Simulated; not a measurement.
## Nudged elastic band run: Cu₁₂HClO₆

Input file:

```yaml
crystal:
  lattice:
    - [6.00574, 0.0, 0.0]
    - [3.00287, 5.201123, 0.0]
    - [0.0, 0.0, 19.129582]
  atoms:
    - { symbol: Cu, position: [0.1666667, 0.1666667, 0.0843175] }
    - { symbol: Cu, position: [0.6666667, 0.1666667, 0.0843175] }
    - { symbol: Cu, position: [0.1666667, 0.6666667, 0.0843175] }
    - { symbol: Cu, position: [0.6666667, 0.6666667, 0.0843175] }
    - { symbol: O, position: [0.3333333, 0.3333333, 0.1163599] }
    - { symbol: O, position: [0.0, 0.0, 0.0522751] }
    - { symbol: Cu, position: [0.83168482, 0.83099334, 0.21979445] }
    - { symbol: Cu, position: [0.33786516, 0.83086841, 0.21974673] }
    - { symbol: Cu, position: [0.83129026, 0.3376282, 0.21976635] }
    - { symbol: Cu, position: [0.33410333, 0.33340633, 0.21356656] }
    - { symbol: O, position: [1.00030391, 1.663e-05, 0.24978752] }
    - { symbol: O, position: [0.66693639, 0.66671509, 0.18344496] }
    - { symbol: Cu, position: [0.50454971, 0.50256489, 0.33929199] }
    - { symbol: Cu, position: [0.99518465, 0.50329531, 0.3392453] }
    - { symbol: Cu, position: [0.50478128, -0.00623715, 0.33935181] }
    - { symbol: Cu, position: [0.99979216, 0.99903749, 0.34716471] }
    - { symbol: O, position: [0.66794037, 0.66638499, 0.38297172] }
    - { symbol: O, position: [0.33466354, 0.33303997, 0.31044776] }
    - { symbol: Cl, position: [0.99996948, -0.00267123, 0.45650444] }
    - { symbol: H, position: [0.66822246, 0.66652996, 0.43389984] }
basis:
  ecutwfc: 420.0
kpoints:
  mp_grid: { grid: [2, 2, 1] }
hamiltonian:
  xc: pbe
  dispersion: d3bj
  pseudopotentials: { kind: paw, paw: { folder: soft_1 } }
scf:
  occupations: { method: gaussian, width: 0.02 }
  lower_state_search: "off"
neb:
  images: 5
  f_tol: 0.05
  initial_path: idpp
  max_iterations: 80
  optimiser: lbfgs
  spring: 2.0
  constraints: [{ sites: [0, 1, 2, 3, 4, 5] }]
  final_atoms:
    - { symbol: Cu, position: [0.16666665, 0.16666667, 0.08431749] }
    - { symbol: Cu, position: [0.66666663, 0.16666667, 0.08431749] }
    - { symbol: Cu, position: [0.16666663, 0.66666669, 0.08431749] }
    - { symbol: Cu, position: [0.66666662, 0.66666669, 0.08431749] }
    - { symbol: O, position: [0.33333331, 0.33333335, 0.11635991] }
    - { symbol: O, position: [0.0, 0.0, 0.05227506] }
    - { symbol: Cu, position: [0.83629102, 0.84179167, 0.21920393] }
    - { symbol: Cu, position: [0.33950563, 0.83137814, 0.21335756] }
    - { symbol: Cu, position: [0.83966698, 0.33808055, 0.21699246] }
    - { symbol: Cu, position: [0.33813335, 0.3318797, 0.21391841] }
    - { symbol: O, position: [1.01121278, 0.00337781, 0.25039079] }
    - { symbol: O, position: [0.67591794, 0.67215455, 0.18275558] }
    - { symbol: Cu, position: [0.51161517, 0.50634242, 0.33687229] }
    - { symbol: Cu, position: [0.98653027, 0.5231116, 0.33612756] }
    - { symbol: Cu, position: [0.49243707, 0.00375605, 0.34352678] }
    - { symbol: Cu, position: [0.97994573, 1.01521661, 0.34895815] }
    - { symbol: O, position: [0.66575429, 0.67231693, 0.37332885] }
    - { symbol: O, position: [0.33345651, 0.34315541, 0.31095503] }
    - { symbol: Cl, position: [0.85355251, 0.04793728, 0.45250414] }
    - { symbol: H, position: [0.21471391, 0.0590316, 0.36948699] }
  order_check: true
```

Launched with:

```bash
$ dft run input.yaml --threads 4 --pin off --max-ram 10240MiB --backend cpu --events-out ev --progress --plain --runs-dir out
```

Output, in part (warnings, iteration lines):

```
NEB end point (image 0): max|allowed force component| = 1.429e-2 eV/Å (the criterion of neb.relax_end_points is 1.000e-2)
NEB end point (image 6): max|allowed force component| = 2.411e-2 eV/Å (the criterion of neb.relax_end_points is 1.000e-2)
NEB iter   1: max|band force component| = 1.690e0 eV/Å  barrier→ = 3.8742 eV  barrier← = 2.5391 eV  Δτ_max = 0.0266 Å  (160 SCF iters)
NEB iter   2: max|band force component| = 1.715e0 eV/Å  barrier→ = 3.8308 eV  barrier← = 2.4958 eV  Δτ_max = 0.0258 Å  (66 SCF iters)
NEB iter   3: max|band force component| = 1.740e0 eV/Å  barrier→ = 3.8077 eV  barrier← = 2.4726 eV  Δτ_max = 0.0265 Å  (63 SCF iters)
NEB iter   4: max|band force component| = 1.763e0 eV/Å  barrier→ = 3.7912 eV  barrier← = 2.4562 eV  Δτ_max = 0.0273 Å  (59 SCF iters)
NEB iter   5: max|band force component| = 1.778e0 eV/Å  barrier→ = 3.7773 eV  barrier← = 2.4423 eV  Δτ_max = 0.0279 Å  (58 SCF iters)
NEB iter   6: max|band force component| = 1.783e0 eV/Å  barrier→ = 3.7645 eV  barrier← = 2.4295 eV  Δτ_max = 0.0284 Å  (56 SCF iters)
NEB iter   7: max|band force component| = 1.773e0 eV/Å  barrier→ = 3.7523 eV  barrier← = 2.4173 eV  Δτ_max = 0.2000 Å  (55 SCF iters)
NEB iter   8: max|band force component| = 1.087e0 eV/Å  barrier→ = 3.6718 eV  barrier← = 2.3368 eV  Δτ_max = 0.2000 Å  (70 SCF iters)
[... lines left out ...]
NEB iter  80: max|band force component| = 1.832e-1 eV/Å  barrier→ = 1.9984 eV  barrier← = 0.6634 eV  CI = image 4  Δτ_max = 0.0213 Å  (38 SCF iters)
Error: NEB band did not converge after 80 iterations: max|band force component| = 1.83e-1 eV/Å (threshold 5.0e-2); raise `neb.max_iterations` in a new run, which can start from the last band evaluated (`neb.initial_path`, with `crystal.atoms` and `neb.final_atoms` set to its first and last images), …
```

The run ended unconverged. The band didn't meet its force threshold, so its energies are provisional: the largest band force was still 0.18 eV/Å, and over the last iterations the top stayed at 2.00 eV. Limits of this set-up: coarse k mesh, thin slab, slab without dipole correction.

Final band (atoms are numbered from 1 in the order of the input):

| image | path coordinate (Å) | energy (eV) | O17–H20 (Å) | Cu15–H20 (Å) | Cu16–H20 (Å) |
| --- | --- | --- | --- | --- | --- |
| 0 | 0.00 | 0.00 | 0.97 | 2.48 | 3.83 |
| 1 | 1.31 | 0.25 | 1.01 | 2.86 | 2.98 |
| 2 | 2.65 | 1.26 | 2.35 | 3.14 | 2.48 |
| 3 | 4.05 | 1.32 | 2.65 | 2.17 | 2.51 |
| 4 | 5.46 | 2.00 | 2.19 | 1.48 | 3.17 |
| 5 | 6.36 | 1.71 | 2.33 | 1.52 | 2.07 |
| 6 | 7.27 | 1.34 | 2.54 | 1.61 | 1.61 |

Time of the run: 71 min on 4 threads of Arm Neoverse V1, on a shared host, peak memory 3.6 GiB.
